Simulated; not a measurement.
# TiNH3+ (doublet): trial inputs and their diagnosis

3 inputs are run for TiNH3+ (doublet) as typed; the log has to tell whether the result can be used and what must change.

Computed with an electronic-structure code, Gaussian basis. Level: the settings change from run to run.

13 further runs of the same task are left out: 7 that didn't finish, 6 set aside as unsound or not needed. Runs told in other sessions of the task aren't counted.

## 1. The geometry

The geometry is a PBE0/def2-TZVP stationary point (not a proven minimum) of the parent state, kept for this charge and spin.

5 atoms, charge 1, spin multiplicity 2.

Atoms are counted from 1 here; the program's logs count them from 0.

Bond lengths: Ti1–N2 2.183 Å, N2–H3 1.020 Å, N2–H4 1.020 Å, N2–H5 1.020 Å. Angles: Ti1–N2–H3 112.8°, Ti1–N2–H4 112.8°, Ti1–N2–H5 112.8°, H3–N2–H4 106.0°, H3–N2–H5 106.0°, H4–N2–H5 106.0°.

## 2. Input 1

File in.yaml:

```yaml
crystal:
  periodic: [false, false, false]
  atoms:
    - {symbol: Ti, position_ang: [-0.591140, 0.004192, 0.003728]}
    - {symbol: N, position_ang: [1.591360, -0.011285, -0.010035]}
    - {symbol: H, position_ang: [1.979722, -0.954494, -0.007646]}
    - {symbol: H, position_ang: [1.994844, 0.460308, 0.799455]}
    - {symbol: H, position_ang: [1.984513, 0.451928, -0.829388]}
basis:
  gaussian: {orbitals: STO-3G}
total_charge: 1
magnetization: {spin_polarized: false, initial_magnetization: 1}
hamiltonian: {pseudopotentials: {relativity: scalar}}
correlation: {method: sc_nevpt2, electrons: outside_noble_gas, active_space: {window: {electrons: 1, orbitals: 3}}}
output: {forces: true}
```

Command:

```console
dft run in.yaml --threads 1 --pin off --events-out ev --progress --plain --max-ram 2393MiB
```

The program printed:

```text
Functional definition: HF
  name "HF"
  cite "Fock, Z. Phys. 61, 126 (1930) doi:10.1007/BF01340294"
  parent pbe
  exchange = exact_x
  correlation = 0
348 factors; integrals over basis functions are off by at most 1.5e-4 eV
mean field evaluation 1: about -24448.7361 eV, gradient 2.5e1 eV
mean field evaluation 2: about -24448.7936 eV, gradient 2.5e1 eV
mean field evaluation 4: about -24451.2432 eV, gradient 1.7e0 eV
mean field evaluation 8: about -24451.3165 eV, gradient 5.6e-2 eV
mean field evaluation 16: about -24451.4090 eV, gradient 1.8e-1 eV
mean field evaluation 32: about -24451.4126 eV, gradient 1.3e-3 eV
mean field evaluation 64: about -24451.4126 eV, gradient 7.2e-5 eV
mean field evaluation 96: about -24451.4126 eV, gradient 7.7e-6 eV
mean field evaluation 128: about -24451.4126 eV, gradient 3.2e-4 eV
mean field evaluation 160: about -24451.4126 eV, gradient 3.3e-3 eV
mean field evaluation 192: about -24451.3847 eV, gradient 1.7e-1 eV
mean field evaluation 224: about -24451.4126 eV, gradient 1.0e-1 eV
mean field evaluation 256: about -24451.4126 eV, gradient 8.7e-3 eV
mean field evaluation 288: about -24451.2061 eV, gradient 2.1e0 eV
mean field evaluation 320: about -24451.3070 eV, gradient 9.5e-2 eV
mean field evaluation 352: about -24451.4126 eV, gradient 1.3e-3 eV
mean field evaluation 384: about -24451.4126 eV, gradient 3.9e-3 eV
mean field -24451.41263519 eV, -898.5728405805 hartree, gradient 3.2e-6 eV, S^2 0.750000; 21 other end points of the search recorded, 0 dependent functions left out
reference -24451.41263519 eV, -898.5728405805 hartree; 16, 15 occupied and 10, 11 virtual orbitals, 348 factors
state -24451.41263519 eV, -898.5728405805 hartree
state -24451.41263519 eV, -898.5728405805 hartree; corrected -24453.83170539 eV, -898.6617397705 hartree
WARN: 2 active orbitals are nearly empty or full. The corrections depend on them more than the energy does, and are more stable in an active space without them
the calculation of the forces begins
Error: an active orbital is full or empty, and SC-NEVPT2 has no forces then: leave it out of the active space
```

Run time: 7.5 s. Hardware: 1 thread of Arm Neoverse V1, shared host.

Diagnosis: The run stopped with an error. It says: «an active orbital is full or empty, and SC-NEVPT2 has no forces then: leave it out of the active space». Cure: drop the forces, or choose an active space whose orbitals are all partly filled.

## 3. Input 2

File in.yaml:

```yaml
crystal:
  periodic: [false, false, false]
  atoms:
    - {symbol: Ti, position_ang: [-0.591140, 0.004192, 0.003728]}
    - {symbol: N, position_ang: [1.591360, -0.011285, -0.010035]}
    - {symbol: H, position_ang: [1.979722, -0.954494, -0.007646]}
    - {symbol: H, position_ang: [1.994844, 0.460308, 0.799455]}
    - {symbol: H, position_ang: [1.984513, 0.451928, -0.829388]}
basis:
  gaussian: {orbitals: STO-3G}
total_charge: 1
magnetization: {spin_polarized: false, initial_magnetization: 1}
correlation: {method: fic_mrcisd_q_relaxed, electrons: outside_noble_gas, active_space: {window: {electrons: 1, orbitals: 2}, states: [{multiplicity: 2, weights: [0.5, 1, 0.5, 0.5]}], root: 0}}
scf: {lower_state_search: light}
```

The command is unchanged.

The program printed:

```text
Functional definition: HF
  name "HF"
  cite "Fock, Z. Phys. 61, 126 (1930) doi:10.1007/BF01340294"
  parent pbe
  exchange = exact_x
  correlation = 0
514 factors; integrals over basis functions are off by at most 1.3e-7 eV
mean field evaluation 1: about -24352.2727 eV, gradient 2.5e1 eV
mean field evaluation 2: about -24352.3366 eV, gradient 2.5e1 eV
mean field evaluation 4: about -24354.7665 eV, gradient 1.7e0 eV
mean field evaluation 8: about -24354.8416 eV, gradient 5.6e-2 eV
mean field evaluation 16: about -24354.9317 eV, gradient 1.9e-1 eV
mean field evaluation 32: about -24354.9353 eV, gradient 1.7e-3 eV
mean field evaluation 64: about -24354.6827 eV, gradient 3.7e0 eV
mean field evaluation 96: about -24354.9330 eV, gradient 1.2e-1 eV
mean field evaluation 128: about -24354.8922 eV, gradient 2.1e-1 eV
mean field evaluation 160: about -24354.9354 eV, gradient 1.7e-4 eV
mean field evaluation 192: about -24354.9353 eV, gradient 9.7e-3 eV
mean field evaluation 224: about -24354.9353 eV, gradient 2.1e-2 eV
mean field evaluation 256: about -24354.9142 eV, gradient 5.1e-1 eV
mean field evaluation 288: about -24354.9354 eV, gradient 1.8e-6 eV
mean field evaluation 320: about -24354.8330 eV, gradient 6.0e-3 eV
mean field evaluation 352: about -24354.8317 eV, gradient 2.9e0 eV
mean field evaluation 384: about -24354.8330 eV, gradient 6.0e-6 eV
mean field -24354.93535573 eV, -895.0273659548 hartree, gradient 4.2e-6 eV, S^2 0.750000; 20 other end points of the search recorded, 0 dependent functions left out
reference -24354.93535573 eV, -895.0273659548 hartree; 16, 15 occupied and 10, 11 virtual orbitals, 514 factors
Error: 4 states are sought, and the space of determinants holds 2 states of this symmetry and spin
```

It took 3.6 s on 1 thread of Arm Neoverse V1, shared host.

Diagnosis: The run stopped with an error. It says: «4 states are sought, and the space of determinants holds 2 states of this symmetry and spin». Cure: ask for fewer states or enlarge the space.

## 4. Input 3

File in.yaml:

```yaml
crystal:
  periodic: [false, false, false]
  atoms:
    - {symbol: Ti, position_ang: [-0.591140, 0.004192, 0.003728]}
    - {symbol: N, position_ang: [1.591360, -0.011285, -0.010035]}
    - {symbol: H, position_ang: [1.979722, -0.954494, -0.007646]}
    - {symbol: H, position_ang: [1.994844, 0.460308, 0.799455]}
    - {symbol: H, position_ang: [1.984513, 0.451928, -0.829388]}
basis:
  gaussian: {orbitals: def2-SVP}
total_charge: 1
magnetization: {spin_polarized: false, initial_magnetization: 1}
correlation: {method: fic_mrcisd_q, electrons: outside_noble_gas, active_space: {window: {electrons: 3, orbitals: 3}, states: [{multiplicity: 2, weights: [1, 1, 1, 1, 1, 1, 1, 1, 1, 1, 1, 1, 1, 1, 1, 1, 1, 1, 1, 1, 1, 1, 1, 1, 1, 1, 1, 1, 1, 1]}]}}
scf: {lower_state_search: off}
```

Same command.

The program printed:

```text
Functional definition: HF
  name "HF"
  cite "Fock, Z. Phys. 61, 126 (1930) doi:10.1007/BF01340294"
  parent pbe
  exchange = exact_x
  correlation = 0
these checks for a lower state are left out or cut short: stability, starts, cluster_reference, orbital_swaps, neighbouring_geometries, increment
1199 factors; integrals over basis functions are off by at most 2.0e-7 eV
mean field evaluation 1: about -24594.5930 eV, gradient 5.5e1 eV
mean field evaluation 2: about -24594.6635 eV, gradient 5.5e1 eV
mean field evaluation 4: about -24604.0740 eV, gradient 8.7e0 eV
mean field evaluation 8: about -24604.4628 eV, gradient 6.2e-1 eV
mean field evaluation 16: about -24604.4884 eV, gradient 6.9e-2 eV
mean field evaluation 32: about -24604.7950 eV, gradient 3.9e-4 eV
mean field -24604.79496055 eV, -904.2095370713 hartree, gradient 6.2e-6 eV, S^2 0.750000; 0 other end points of the search recorded, 0 dependent functions left out
reference -24604.79496055 eV, -904.2095370713 hartree; 16, 15 occupied and 44, 45 virtual orbitals, 1199 factors
Error: 30 states are sought, and the space of determinants holds 8 states of this symmetry and spin
```

Wall time 1.3 s (1 thread of Arm Neoverse V1, shared host).

**Diagnosis.** The run stopped with an error. The list of states asked for (weights, spin or count) can't be met. Cure: mend what the message names.

## 5. How the runs ended

| input | level | ended | cause | time |
| --- | --- | --- | --- | --- |
| 1 | NEVPT2(1,3)/STO-3G | stopped by an error | an active orbital is full or empty, and SC-NEVPT2 has no forces then: leave it out of the active space | 7.5 s |
| 2 | MRCISD+Q(relaxed)(1,2)/STO-3G | stopped by an error | 4 states are sought, and the space of determinants holds 2 states of this symmetry and spin | 3.6 s |
| 3 | MRCISD+Q(3,3)/def2-SVP | stopped by an error | the list of states asked for (weights, spin or count) can't be met | 1.3 s |

3 stopped by an error.
